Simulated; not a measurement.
# Cl2FH3Si2: one molecule under many settings

Aim: run Cl2FH3Si2 under a spread of inputs, and see what each costs and gives.

Method: the settings change from run to run; program: unnamed code, Gaussian basis.

**1. The relaxed structure**

The geometry comes from an earlier relaxation with PBE0-D4 in a triple-zeta def2 set; it is a stationary point, not always the lowest conformer.

SMILES `F[SiH2][SiH](Cl)Cl`, 8 atoms, charge 0, spin multiplicity 1.

Atoms are counted from 1 here; the program's logs count them from 0.

Bond lengths: F1–Si2 1.602 Å, Si2–Si3 2.343 Å, Si2–H6 1.483 Å, Si2–H7 1.485 Å, Si3–Cl4 2.048 Å, Si3–Cl5 2.054 Å, Si3–H8 1.480 Å. Angles: F1–Si2–Si3 110.0°, F1–Si2–H6 108.8°, F1–Si2–H7 108.3°, Si3–Si2–H6 109.2°, Si3–Si2–H7 110.0°, H6–Si2–H7 110.5°, Si2–Si3–Cl4 110.0°, Si2–Si3–Cl5 105.5°, Si2–Si3–H8 116.3°, Cl4–Si3–Cl5 109.8°, Cl4–Si3–H8 107.5°, Cl5–Si3–H8 107.7°.

**2. r2SCANh/6-31G***

Options: D3(BJ) dispersion.

File in.yaml:

```yaml
crystal:
  periodic: [false, false, false]
  atoms:
    - {symbol: F, position_ang: [-1.637672, 0.864270, -1.425267]}
    - {symbol: Si, position_ang: [-0.295564, 1.031400, -0.566249]}
    - {symbol: Si, position_ang: [0.312969, -1.025541, 0.376644]}
    - {symbol: Cl, position_ang: [-1.157554, -1.677164, 1.644398]}
    - {symbol: Cl, position_ang: [2.031719, -0.654255, 1.437692]}
    - {symbol: H, position_ang: [-0.541471, 2.011649, 0.519463]}
    - {symbol: H, position_ang: [0.779482, 1.515310, -1.468425]}
    - {symbol: H, position_ang: [0.600190, -2.122770, -0.574057]}
basis:
  gaussian: {orbitals: "6-31G*"}
hamiltonian: {xc: {name: r2SCANh}, dispersion: d3bj}
```

On the command line:

```sh
$ dft run in.yaml --threads 4 --pin off --events-out ev --progress --plain --max-ram 10444MiB
```

What it wrote:

```text
Warning: the engine holds no damping parameters fitted to this dispersion correction and functional, so the run takes those fitted to r2scanh beside the three-body term, which d3bj leaves out (hamiltonian.dispersion, under Limitations)
Functional definition: r2SCANh
  name "r2SCANh"
  cite "Bursch, Neugebauer, Ehlert & Grimme, J. Chem. Phys. 156, 134105 (2022) doi:10.1063/5.0086040"
  cite "Furness, Kaplan, Ning, Perdew & Sun, J. Phys. Chem. Lett. 11, 8208 (2020) doi:10.1021/acs.jpclett.0c02405"
  cite "Furness, Kaplan, Ning, Perdew & Sun, J. Phys. Chem. Lett. 11, 9248 (2020) doi:10.1021/acs.jpclett.0c03077"
  parent r2scan
  parameter a = 0.1
  parameter k0 = 0.174
  parameter k1 = 0.065
  parameter a1 = 4.9479
  exchange = (1 - a)*r2scan_x(k0 = k0, k1 = k1, a1 = a1) + a*exact_x
  correlation = r2scan_c
881 factors; integrals over basis functions are off by at most 6.5e-4 eV
mean field evaluation 1: about -43562.6599 eV, gradient 2.8e1 eV
mean field evaluation 2: about -43561.0660 eV, gradient 4.3e1 eV
mean field evaluation 4: about -43563.9345 eV, gradient 8.0e-1 eV
mean field evaluation 8: about -43563.9924 eV, gradient 1.0e-1 eV
mean field evaluation 16: about -43563.9924 eV, gradient 4.1e-5 eV
mean field -43563.99244118 eV, -1600.9471934785 hartree, gradient 4.1e-5 eV, S^2 0.000000; 0 other end points of the search recorded, 0 dependent functions left out
reference -43563.99245126 eV, -1600.9471938492 hartree; 37, 37 occupied and 60, 60 virtual orbitals, 881 factors
Total energy: -43564.06923545 eV, -1600.9500156161 hartree
```

Wall time 1.6 s (4 threads of Intel Xeon at 2.60GHz, shared host).

**3. PBE0-DH/cc-pVTZ**

Edit in.yaml of step 2 so:

```diff
@@ -12,3 +12,3 @@
 basis:
-  gaussian: {orbitals: "6-31G*"}
-hamiltonian: {xc: {name: r2SCANh}, dispersion: d3bj}
+  gaussian: {orbitals: cc-pVTZ}
+hamiltonian: {xc: {name: PBE0-DH}}
```

The command is unchanged.

What it wrote, shortened:

```text
Functional definition: PBE0-DH
  name "PBE0-DH"
  cite "Brémond & Adamo, J. Chem. Phys. 135, 024106 (2011) doi:10.1063/1.3604569"
  cite "Perdew, Burke & Ernzerhof, Phys. Rev. Lett. 77, 3865 (1996) doi:10.1103/PhysRevLett.77.3865"
[...]
1231 factors; integrals over basis functions are off by at most 8.1e-4 eV
[...]
mean field -43550.43849731 eV, -1600.4490952286 hartree, gradient 7.7e-6 eV, S^2 0.000000; 0 other end points of the search recorded, 0 dependent functions left out
21 core orbitals not correlated: weight in the atoms' cores, before any rotation towards them, 1.000 or more for the frozen orbitals, at most 0.000 for the correlated occupied ones
reference -43550.43851911 eV, -1600.4490960300 hartree; 16, 16 occupied and 171, 171 virtual orbitals, 1231 factors
second order -28.65183318 eV of doubles, -0.00000000 eV of singles
Total energy: -43554.01999826 eV, -1600.5807129611 hartree
```

Run time: 3.3 s. Hardware: 4 threads of Intel Xeon at 2.60GHz, shared host; peak memory 0.54 GiB.

**4. LC-wPBE/aug-cc-pVTZ**

This run has charge +1, multiplicity 2, restricted open-shell orbitals, the search for lower states set to light.

Edit in.yaml of step 3 so:

```diff
@@ -12,3 +12,7 @@
 basis:
-  gaussian: {orbitals: cc-pVTZ}
-hamiltonian: {xc: {name: PBE0-DH}}
+  gaussian: {orbitals: aug-cc-pVTZ}
+total_charge: 1
+magnetization: {spin_polarized: false, initial_magnetization: 1}
+hamiltonian: {xc: {name: LC-wPBE}}
+scf: {lower_state_search: light}
+output: {forces: true}
```

Same command.

What it wrote, shortened:

```text
Functional definition: LC-wPBE
  name "LC-wPBE"
  cite "Vydrov & Scuseria, J. Chem. Phys. 125, 234109 (2006) doi:10.1063/1.2409292"
  cite "Heyd & Scuseria, J. Chem. Phys. 120, 7274 (2004) doi:10.1063/1.1668634"
  cite "Ernzerhof & Perdew, J. Chem. Phys. 109, 3313 (1998) doi:10.1063/1.476928"
  cite "Perdew, Burke & Ernzerhof, Phys. Rev. Lett. 77, 3865 (1996) doi:10.1103/PhysRevLett.77.3865"
  parent pbe
[...]
1754 factors; their error is unknown
694 factors; integrals over basis functions are off by at most 3.5e-5 eV
[...]
mean field -43549.44863339 eV, -1600.4127184004 hartree, gradient 7.7e-5 eV, S^2 0.750000; 0 other end points of the search recorded, 0 dependent functions left out
[...]
reference -43549.44863339 eV, -1600.4127184007 hartree; 37, 36 occupied and 278, 279 virtual orbitals, 1754 factors
Total energy: -43549.44863339 eV, -1600.4127184007 hartree
Atom 0 at    -1.637672     0.864270    -1.425267 Å, force     0.692764    -0.505614     0.583951 eV/Å
Atom 1 at    -0.295564     1.031400    -0.566249 Å, force    -1.363006     3.317960    -1.649001 eV/Å
Atom 2 at     0.312969    -1.025541     0.376644 Å, force     1.056618    -3.069915     2.927587 eV/Å
Atom 3 at    -1.157554    -1.677164     1.644398 Å, force     0.580718     0.828135    -0.930761 eV/Å
Atom 4 at     2.031719    -0.654255     1.437692 Å, force    -1.065921     0.311071    -0.832907 eV/Å
Atom 5 at    -0.541471     2.011649     0.519463 Å, force     0.015901    -0.585302     0.384471 eV/Å
Atom 6 at     0.779482     1.515310    -1.468425 Å, force     0.243290    -0.698435     0.076508 eV/Å
Atom 7 at     0.600190    -2.122770    -0.574057 Å, force    -0.160364     0.402100    -0.559848 eV/Å
Dipole moment:     0.273837     0.238042    -0.310335 e Å
```

It took 11 s on 4 threads of Intel Xeon at 2.60GHz, shared host; peak memory 1.3 GiB.

Largest force 4.372 eV/Å.

**5. r2SCAN/def2-TZVPP**

Options: relativity set to none.

Edit in.yaml of step 4 so:

```diff
@@ -12,7 +12,4 @@
 basis:
-  gaussian: {orbitals: aug-cc-pVTZ}
-total_charge: 1
-magnetization: {spin_polarized: false, initial_magnetization: 1}
-hamiltonian: {xc: {name: LC-wPBE}}
-scf: {lower_state_search: light}
+  gaussian: {orbitals: def2-TZVPP}
+hamiltonian: {xc: {name: r2SCAN}, pseudopotentials: {relativity: none}}
 output: {forces: true}
```

Same command.

What it wrote, shortened:

```text
Functional definition: r2SCAN
  name "r2SCAN"
  cite "Furness, Kaplan, Ning, Perdew & Sun, J. Phys. Chem. Lett. 11, 8208 (2020) doi:10.1021/acs.jpclett.0c02405"
  cite "Furness, Kaplan, Ning, Perdew & Sun, J. Phys. Chem. Lett. 11, 9248 (2020) doi:10.1021/acs.jpclett.0c03077"
  parent r2scan
[...]
1497 factors; their error is unknown
[...]
mean field -43569.07336601 eV, -1601.1339140223 hartree, gradient 2.8e-5 eV, S^2 0.000000; 0 other end points of the search recorded, 0 dependent functions left out
[...]
reference -43569.07337799 eV, -1601.1339144626 hartree; 37, 37 occupied and 204, 204 virtual orbitals, 1497 factors
Total energy: -43569.07337799 eV, -1601.1339144626 hartree
Atom 0 at    -1.637672     0.864270    -1.425267 Å, force    -0.050272    -0.000652    -0.029769 eV/Å
Atom 1 at    -0.295564     1.031400    -0.566249 Å, force     0.043917     0.002510     0.013411 eV/Å
Atom 2 at     0.312969    -1.025541     0.376644 Å, force     0.002507     0.003203    -0.071457 eV/Å
Atom 3 at    -1.157554    -1.677164     1.644398 Å, force    -0.068689    -0.029985     0.042538 eV/Å
Atom 4 at     2.031719    -0.654255     1.437692 Å, force     0.075180     0.017292     0.034808 eV/Å
Atom 5 at    -0.541471     2.011649     0.519463 Å, force     0.014825    -0.009564    -0.015450 eV/Å
Atom 6 at     0.779482     1.515310    -1.468425 Å, force    -0.012273     0.004883     0.020861 eV/Å
Atom 7 at     0.600190    -2.122770    -0.574057 Å, force    -0.005194     0.012314     0.005058 eV/Å
Dipole moment:     0.145345     0.081432    -0.116623 e Å
```

Run time: 3.5 s. Hardware: 4 threads of Intel Xeon at 2.60GHz, shared host; peak memory 0.4 GiB.

Largest force 0.086 eV/Å, dipole 0.98 D.

**6. B2PLYP/6-31G***

Options: unrestricted orbitals, relativity set to scalar, the search for lower states set to off.

Edit in.yaml of step 5 so:

```diff
@@ -12,4 +12,6 @@
 basis:
-  gaussian: {orbitals: def2-TZVPP}
-hamiltonian: {xc: {name: r2SCAN}, pseudopotentials: {relativity: none}}
+  gaussian: {orbitals: "6-31G*"}
+magnetization: {spin_polarized: true, initial_magnetization: 0}
+hamiltonian: {xc: {name: B2PLYP}, pseudopotentials: {relativity: scalar}}
+scf: {lower_state_search: off}
 output: {forces: true}
```

Launched as before.

What it wrote, shortened:

```text
Functional definition: B2PLYP
  name "B2PLYP"
  cite "Grimme, J. Chem. Phys. 124, 034108 (2006) doi:10.1063/1.2148954"
  cite "Becke, Phys. Rev. A 38, 3098 (1988) doi:10.1103/PhysRevA.38.3098"
  cite "Lee, Yang & Parr, Phys. Rev. B 37, 785 (1988) doi:10.1103/PhysRevB.37.785"
[...]
881 factors; integrals over basis functions are off by at most 6.5e-4 eV
[...]
mean field -43645.40394679 eV, -1603.9390111273 hartree, gradient 6.0e-6 eV, S^2 0.000000; 0 other end points of the search recorded, 0 dependent functions left out
21 core orbitals not correlated: weight in the atoms' cores, before any rotation towards them, 1.000 or more for the frozen orbitals, at most 0.000 for the correlated occupied ones
reference -43645.40411794 eV, -1603.9390174168 hartree; 16, 16 occupied and 60, 60 virtual orbitals, 881 factors
second order -19.42890867 eV of doubles, -0.00000000 eV of singles
[...]
Total energy: -43650.64992328 eV, -1604.1317972073 hartree
Relativity: scalar
Atom 0 at    -1.637672     0.864270    -1.425267 Å, force    -0.481998    -0.091327    -0.310117 eV/Å
Atom 1 at    -0.295564     1.031400    -0.566249 Å, force     0.407509     0.129219     0.226301 eV/Å
Atom 2 at     0.312969    -1.025541     0.376644 Å, force    -0.048766     0.158728    -0.383981 eV/Å
Atom 3 at    -1.157554    -1.677164     1.644398 Å, force    -0.240940    -0.147545     0.205355 eV/Å
Atom 4 at     2.031719    -0.654255     1.437692 Å, force     0.310971     0.016674     0.173125 eV/Å
Atom 5 at    -0.541471     2.011649     0.519463 Å, force     0.049999    -0.056585    -0.004397 eV/Å
Atom 6 at     0.779482     1.515310    -1.468425 Å, force     0.009869    -0.038120     0.058926 eV/Å
Atom 7 at     0.600190    -2.122770    -0.574057 Å, force    -0.006645     0.028957     0.034789 eV/Å
Dipole moment:     0.140713     0.122407    -0.222346 e Å
Checks for a lower state left out: starts, cluster_reference, orbital_swaps, neighbouring_geometries, increment
```

Wall time 4.3 s (4 threads of Intel Xeon at 2.60GHz, shared host); peak memory 0.35 GiB.

Largest force 0.580 eV/Å, dipole 1.39 D, ⟨S²⟩ 0.000.

**7. SPW92/def2-TZVPD**

Options: the search for lower states set to light.

Edit in.yaml of step 6 so:

```diff
@@ -12,6 +12,5 @@
 basis:
-  gaussian: {orbitals: "6-31G*"}
-magnetization: {spin_polarized: true, initial_magnetization: 0}
-hamiltonian: {xc: {name: B2PLYP}, pseudopotentials: {relativity: scalar}}
-scf: {lower_state_search: off}
+  gaussian: {orbitals: def2-TZVPD}
+hamiltonian: {xc: {name: SPW92}}
+scf: {lower_state_search: light}
 output: {forces: true}
```

Same command.

What it wrote, shortened:

```text
Functional definition: SPW92
  name "SPW92"
  cite "Dirac, Proc. Camb. Phil. Soc. 26, 376 (1930) doi:10.1017/S0305004100016108"
  cite "Slater, Phys. Rev. 81, 385 (1951) doi:10.1103/PhysRev.81.385"
  cite "Perdew & Wang, Phys. Rev. B 45, 13244 (1992) doi:10.1103/PhysRevB.45.13244"
[...]
1460 factors; their error is unknown
[...]
mean field -43411.52356942 eV, -1595.3440657887 hartree, gradient 2.0e-5 eV, S^2 0.000000; 0 other end points of the search recorded, 0 dependent functions left out
[...]
reference -43411.52364176 eV, -1595.3440684469 hartree; 37, 37 occupied and 208, 208 virtual orbitals, 1460 factors
Total energy: -43411.52364176 eV, -1595.3440684469 hartree
Atom 0 at    -1.637672     0.864270    -1.425267 Å, force    -0.030707    -0.005716    -0.019914 eV/Å
Atom 1 at    -0.295564     1.031400    -0.566249 Å, force     0.001314    -0.312063     0.095532 eV/Å
Atom 2 at     0.312969    -1.025541     0.376644 Å, force    -0.088424     0.269868     0.128290 eV/Å
Atom 3 at    -1.157554    -1.677164     1.644398 Å, force     0.072929     0.035941    -0.057083 eV/Å
Atom 4 at     2.031719    -0.654255     1.437692 Å, force    -0.093098     0.004720    -0.056287 eV/Å
Atom 5 at    -0.541471     2.011649     0.519463 Å, force    -0.041410     0.119599     0.148015 eV/Å
Atom 6 at     0.779482     1.515310    -1.468425 Å, force     0.134999     0.051660    -0.124699 eV/Å
Atom 7 at     0.600190    -2.122770    -0.574057 Å, force     0.044396    -0.164008    -0.113854 eV/Å
Dipole moment:     0.156927     0.081653    -0.115859 e Å
```

Run time: 1.7 s. Hardware: 4 threads of Intel Xeon at 2.60GHz, shared host; peak memory 0.4 GiB.

Largest force 0.326 eV/Å, dipole 1.02 D.

**8. B3LYP/6-31++G****

Set apart from the defaults: finite nuclei, D3(BJ) with three-body dispersion, high accuracy.

Edit in.yaml of step 7 so:

```diff
@@ -12,5 +12,4 @@
 basis:
-  gaussian: {orbitals: def2-TZVPD}
-hamiltonian: {xc: {name: SPW92}}
-scf: {lower_state_search: light}
-output: {forces: true}
+  gaussian: {orbitals: "6-31++G**", nuclear_model: gaussian}
+hamiltonian: {xc: {name: B3LYP}, dispersion: d3bjatm}
+accuracy: high
```

Same command.

What it wrote, shortened:

```text
Functional definition: B3LYP
  name "B3LYP"
  cite "Stephens, Devlin, Chabalowski & Frisch, J. Phys. Chem. 98, 11623 (1994) doi:10.1021/j100096a001"
  cite "Becke, Phys. Rev. A 38, 3098 (1988) doi:10.1103/PhysRevA.38.3098"
  cite "Lee, Yang & Parr, Phys. Rev. B 37, 785 (1988) doi:10.1103/PhysRevB.37.785"
  cite "Vosko, Wilk & Nusair, Can. J. Phys. 58, 1200 (1980) doi:10.1139/p80-159"
[...]
2592 factors; integrals over basis functions are off by at most 4.0e-9 eV
[...]
mean field -43570.58690857 eV, -1601.1895356855 hartree, gradient 2.6e-8 eV, S^2 0.000000; 0 other end points of the search recorded, 0 dependent functions left out
reference -43570.58695590 eV, -1601.1895374249 hartree; 37, 37 occupied and 92, 92 virtual orbitals, 2592 factors
Total energy: -43571.05113506 eV, -1601.2065956941 hartree
```

It took 4.3 s on 4 threads of Intel Xeon at 2.60GHz, shared host; peak memory 0.66 GiB.

**9. BLYP/6-31G***

This run has multiplicity 3, restricted open-shell orbitals, D3(BJ) dispersion, relativity set to none.

Edit in.yaml of step 8 so:

```diff
@@ -12,4 +12,5 @@
 basis:
-  gaussian: {orbitals: "6-31++G**", nuclear_model: gaussian}
-hamiltonian: {xc: {name: B3LYP}, dispersion: d3bjatm}
-accuracy: high
+  gaussian: {orbitals: "6-31G*"}
+magnetization: {spin_polarized: false, initial_magnetization: 2}
+hamiltonian: {xc: {name: BLYP}, dispersion: d3bj, pseudopotentials: {relativity: none}}
+output: {forces: true}
```

Launched as before.

What it wrote, shortened:

```text
Functional definition: BLYP
  name "BLYP"
  cite "Becke, Phys. Rev. A 38, 3098 (1988) doi:10.1103/PhysRevA.38.3098"
  cite "Lee, Yang & Parr, Phys. Rev. B 37, 785 (1988) doi:10.1103/PhysRevB.37.785"
[...]
1122 factors; their error is unknown
[...]
mean field -43562.30301872 eV, -1600.8851083485 hartree, gradient 9.2e-6 eV, S^2 2.000000; 8 other end points of the search recorded, 0 dependent functions left out
[...]
reference -43562.30339502 eV, -1600.8851221772 hartree; 38, 36 occupied and 59, 61 virtual orbitals, 1122 factors
Total energy: -43562.85975882 eV, -1600.9055681697 hartree
Atom 0 at    -1.637672     0.864270    -1.425267 Å, force    -1.273742    -0.088927    -0.811317 eV/Å
Atom 1 at    -0.295564     1.031400    -0.566249 Å, force     0.885771     0.856497     0.291637 eV/Å
Atom 2 at     0.312969    -1.025541     0.376644 Å, force    -0.860436    -0.093619    -1.238134 eV/Å
Atom 3 at    -1.157554    -1.677164     1.644398 Å, force    -0.490879    -0.144013     0.766865 eV/Å
Atom 4 at     2.031719    -0.654255     1.437692 Å, force     1.533199    -0.000871     1.218039 eV/Å
Atom 5 at    -0.541471     2.011649     0.519463 Å, force    -0.238399    -0.180600     0.379609 eV/Å
Atom 6 at     0.779482     1.515310    -1.468425 Å, force     0.208711    -0.363908    -0.285230 eV/Å
Atom 7 at     0.600190    -2.122770    -0.574057 Å, force     0.235775     0.015439    -0.321469 eV/Å
Dipole moment:     0.202672    -0.034060     0.026493 e Å
```

Wall time 3.8 s (4 threads of Intel Xeon at 2.60GHz, shared host); peak memory 0.25 GiB.

Largest force 1.958 eV/Å, dipole 1.00 D.

**10. CCSD/STO-3G**

This run has atoms shaken by 0.15 Å.

File in.yaml:

```yaml
crystal:
  periodic: [false, false, false]
  atoms:
    - {symbol: F, position_ang: [-1.815943, 1.033334, -1.254253]}
    - {symbol: Si, position_ang: [-0.187980, 1.334878, -0.334029]}
    - {symbol: Si, position_ang: [0.184084, -0.910797, 0.356427]}
    - {symbol: Cl, position_ang: [-1.226255, -1.746600, 1.862996]}
    - {symbol: Cl, position_ang: [1.914620, -0.797706, 1.232614]}
    - {symbol: H, position_ang: [-0.362485, 2.028872, 0.693327]}
    - {symbol: H, position_ang: [0.641266, 1.143996, -1.627446]}
    - {symbol: H, position_ang: [0.370254, -2.251128, -0.585975]}
basis:
  gaussian: {orbitals: STO-3G}
hamiltonian: {xc: {name: HF}}
correlation: {method: ccsd}
```

Launched as before.

What it wrote, shortened:

```text
Functional definition: HF
  name "HF"
  cite "Fock, Z. Phys. 61, 126 (1930) doi:10.1007/BF01340294"
  parent pbe
[...]
498 factors; integrals over basis functions are off by at most 2.8e-5 eV
[...]
mean field -42998.05638358 eV, -1580.1494269672 hartree, gradient 1.1e-6 eV, S^2 0.000000; 0 other end points of the search recorded, 0 dependent functions left out
21 core orbitals not correlated: weight in the atoms' cores, before any rotation towards them, 0.999 or more for the frozen orbitals, at most 0.000 for the correlated occupied ones
reference -42998.05638358 eV, -1580.1494269672 hartree; 16, 16 occupied and 7, 7 virtual orbitals, 498 factors
second order -2.87926268 eV of doubles, -0.00000000 eV of singles
cycle   1  -3.59493007 eV  change   -7.2e-1 eV  update   9.2e-2
[...]
cycle   9  -4.07682214 eV  change   -2.3e-5 eV  update   3.8e-5
Total energy: -43002.13320572 eV, -1580.2992474174 hartree
```

It took 0.35 s on 4 threads of Intel Xeon at 2.60GHz, shared host.

T1 0.010.

**11. The runs in one table**

| level | charge | multiplicity | geometry | functions | energy (eV) | time |
| --- | --- | --- | --- | --- | --- | --- |
| r2SCANh/6-31G* | 0 | 1 | relaxed | 97 | -43564.069 | 1.6 s |
| PBE0-DH/cc-pVTZ | 0 | 1 | relaxed | 208 | -43554.020 | 3.3 s |
| LC-wPBE/aug-cc-pVTZ | 1 | 2 | relaxed | 315 | -43549.449 | 11 s |
| r2SCAN/def2-TZVPP | 0 | 1 | relaxed | 241 | -43569.073 | 3.5 s |
| B2PLYP/6-31G* | 0 | 1 | relaxed | 97 | -43650.650 | 4.3 s |
| SPW92/def2-TZVPD | 0 | 1 | relaxed | 245 | -43411.524 | 1.7 s |
| B3LYP/6-31++G** | 0 | 1 | relaxed | 129 | -43571.051 | 4.3 s |
| BLYP/6-31G* | 0 | 3 | relaxed | 97 | -43562.860 | 3.8 s |
| CCSD/STO-3G | 0 | 1 | shaken | 44 | -43002.133 | 0.35 s |

**12. Summary of results**

| quantity | value |
| --- | --- |
| runs | 9 |
| quickest | CCSD/STO-3G, 0.35 s |
| slowest | LC-wPBE/aug-cc-pVTZ, 11 s |
| spread of total energies, same state and geometry | 239.1 eV |
| dipole, same state and geometry | 0.98 to 1.39 D |

Run time spans a factor of 30, from CCSD/STO-3G to LC-wPBE/aug-cc-pVTZ. The jobs differ in tasks and options as well as level. Total energies at one charge and spin differ by 239 eV between levels, so only differences within one level mean anything. Some of these runs are scalar-relativistic and others not, which shifts the totals of all-electron atoms past neon by eV; core potentials, where a basis has them, take the core out of the total altogether. At the PBE0-D4/def2-TZVP geometry and in the same state, runs without warnings or point charges leave forces up to 0.58 eV/Å (B2PLYP/6-31G*). At that geometry and state the dipole changes by 43 % between the lowest and highest value.
